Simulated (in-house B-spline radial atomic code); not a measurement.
# U⁸⁺: binding energies from hole states

Aim: binding energies of the shells of U⁸⁺, from runs with electrons taken out, set against the orbital energies of the parent.

Program: in-house B-spline radial atomic code version 1. Level of theory: Dirac-Hartree-Fock, average of configuration, Fermi nucleus, basis-set limit. These are calculated values, not measurements, unless marked.

## Step 1: Starting point

| Quantity | Value |
| --- | --- |
| element | uranium (Z = 92) |
| charge | +8 |
| electrons | 84 |
| configuration | [Xe] 4f14 5d10 6s2 6p4 |
| Hamiltonian | Dirac-Coulomb |
| nucleus | Fermi, rms radius 5.857 fm |

Outer shells as boxes (Hund's rule):

[Xe] 4f14 5d10 6s2 6p4
```
[Xe] core
4f [↑↓][↑↓][↑↓][↑↓][↑↓][↑↓][↑↓]
5d [↑↓][↑↓][↑↓][↑↓][↑↓]
6s [↑↓]
6p [↑↓][↑ ][↑ ]
```

The boxes draw the filling by Hund's rule, which heavy ions in jj coupling don't follow; these runs average over all states of the configuration.

Settings, as recorded:

```ini
Z = 92
electrons = 84.0
configuration = [Xe] 4f14 5d10 6s2 6p4
hamiltonian = dirac
method = hf
spin_polarised = False
nucleus = fermi
rms_radius = 5.8571
mass_number = 238
atomic_mass = 238.050786936
speed_of_light = 137.035999084
```

From the earlier run of the reference: total energy -28038.722876 hartree. Levels, eight at most:

| orbital | occupation | energy (eV) | <r> (bohr) |
| --- | --- | --- | --- |
| 5s1/2 | 2 | -450.89 | 0.6690 |
| 5p1/2 | 2 | -383.17 | 0.6961 |
| 5p3/2 | 4 | -327.00 | 0.7685 |
| 5d3/2 | 4 | -223.24 | 0.8509 |
| 5d5/2 | 6 | -214.55 | 0.8761 |
| 6s1/2 | 2 | -152.15 | 1.380 |
| 6p1/2 | 1.33333 | -129.23 | 1.479 |
| 6p3/2 | 2.66667 | -116.19 | 1.618 |

## Step 2: The 1s hole

Settings, as recorded:

```ini
Z = 92
electrons = 83.0
configuration = 1s1 2s2 2p6 3s2 3p6 3d10 4s2 4p6 4d10 4f14 5s2 5p6 5d10 6s2 6p4
hamiltonian = dirac
method = hf
spin_polarised = False
nucleus = fermi
rms_radius = 5.8571
mass_number = 238
atomic_mass = 238.050786936
speed_of_light = 137.035999084
```

## Step 3: The 2s hole

Changes to the settings of step 2:

```diff
@@ -2,3 +2,3 @@
 electrons = 83.0
-configuration = 1s1 2s2 2p6 3s2 3p6 3d10 4s2 4p6 4d10 4f14 5s2 5p6 5d10 6s2 6p4
+configuration = 1s2 2s1 2p6 3s2 3p6 3d10 4s2 4p6 4d10 4f14 5s2 5p6 5d10 6s2 6p4
 hamiltonian = dirac
```

## Step 4: The 2p1/2 hole

In configurations, a minus sign after the shell means j = l − 1/2 and a plus sign j = l + 1/2; the count of electrons follows.

Settings, as recorded:

```ini
Z = 92
electrons = 83.0
configuration = 1s2 2s2 2p-1 2p+4 3s2 3p6 3d10 4s2 4p6 4d10 4f14 5s2 5p6 5d10 6s2 6p4
hamiltonian = dirac
method = hf
spin_polarised = False
nucleus = fermi
rms_radius = 5.8571
mass_number = 238
atomic_mass = 238.050786936
speed_of_light = 137.035999084
```

## Step 5: The 2p3/2 hole

Settings, as recorded:

```ini
Z = 92
electrons = 83.0
configuration = 1s2 2s2 2p-2 2p+3 3s2 3p6 3d10 4s2 4p6 4d10 4f14 5s2 5p6 5d10 6s2 6p4
hamiltonian = dirac
method = hf
spin_polarised = False
nucleus = fermi
rms_radius = 5.8571
mass_number = 238
atomic_mass = 238.050786936
speed_of_light = 137.035999084
```

## Step 6: The 3s hole

Settings, as recorded:

```ini
Z = 92
electrons = 83.0
configuration = 1s2 2s2 2p6 3s1 3p6 3d10 4s2 4p6 4d10 4f14 5s2 5p6 5d10 6s2 6p4
hamiltonian = dirac
method = hf
spin_polarised = False
nucleus = fermi
rms_radius = 5.8571
mass_number = 238
atomic_mass = 238.050786936
speed_of_light = 137.035999084
```

## Step 7: The 3p1/2 hole

Settings, as recorded:

```ini
Z = 92
electrons = 83.0
configuration = 1s2 2s2 2p6 3s2 3p-1 3p+4 3d10 4s2 4p6 4d10 4f14 5s2 5p6 5d10 6s2 6p4
hamiltonian = dirac
method = hf
spin_polarised = False
nucleus = fermi
rms_radius = 5.8571
mass_number = 238
atomic_mass = 238.050786936
speed_of_light = 137.035999084
```

## Step 8: The 3p3/2 hole

Settings, as recorded:

```ini
Z = 92
electrons = 83.0
configuration = 1s2 2s2 2p6 3s2 3p-2 3p+3 3d10 4s2 4p6 4d10 4f14 5s2 5p6 5d10 6s2 6p4
hamiltonian = dirac
method = hf
spin_polarised = False
nucleus = fermi
rms_radius = 5.8571
mass_number = 238
atomic_mass = 238.050786936
speed_of_light = 137.035999084
```

## Step 9: The 3d3/2 hole

Settings, as recorded:

```ini
Z = 92
electrons = 83.0
configuration = 1s2 2s2 2p6 3s2 3p6 3d-3 3d+6 4s2 4p6 4d10 4f14 5s2 5p6 5d10 6s2 6p4
hamiltonian = dirac
method = hf
spin_polarised = False
nucleus = fermi
rms_radius = 5.8571
mass_number = 238
atomic_mass = 238.050786936
speed_of_light = 137.035999084
```

**Question.** What does each hole state cost in eV, and how does that compare with the orbital energies or single holes?

The runs gave:

| hole | ΔSCF (eV) | with Breit, QED, recoil (eV) | −ε of the parent (eV) | −ε less ΔSCF (eV) |
| --- | --- | --- | --- | --- |
| 1s | 116448.9 | 115712.9 | 116549.4 | 100.47 |
| 2s | 21987.7 | 21885.9 | 22046.1 | 58.45 |
| 2p1/2 | 21171.8 | 21070.2 | 21236.1 | 64.30 |
| 2p3/2 | 17346.6 | 17288.5 | 17404.8 | 58.21 |
| 3s | 5701.53 | 5679.88 | 5732.77 | 31.24 |
| 3p1/2 | 5332.35 | 5311.52 | 5365.19 | 32.84 |
| 3p3/2 | 4443.79 | 4432.53 | 4473.31 | 29.52 |
| 3d3/2 | 3860.28 | 3852.40 | 3893.50 | 33.22 |

What this shows: Every ΔSCF value lies below −ε, since the other electrons relax into the hole: by 100.5 eV for 1s and 33.22 eV for 3d3/2. The spin-orbit splitting of the 2p hole is 3781.61 eV with those corrections. Two partly filled shells share a symmetry and can mix in the average, which may lower the energy, in these hole states: 2p1/2; 2p3/2; 3p1/2; 3p3/2. Values are for the free ion, measured from the vacuum level.

Time and hardware: 9 timed runs behind this took 1.1 to 1.7 s of wall time each (median 1.1 s), on one thread (processor not recorded).
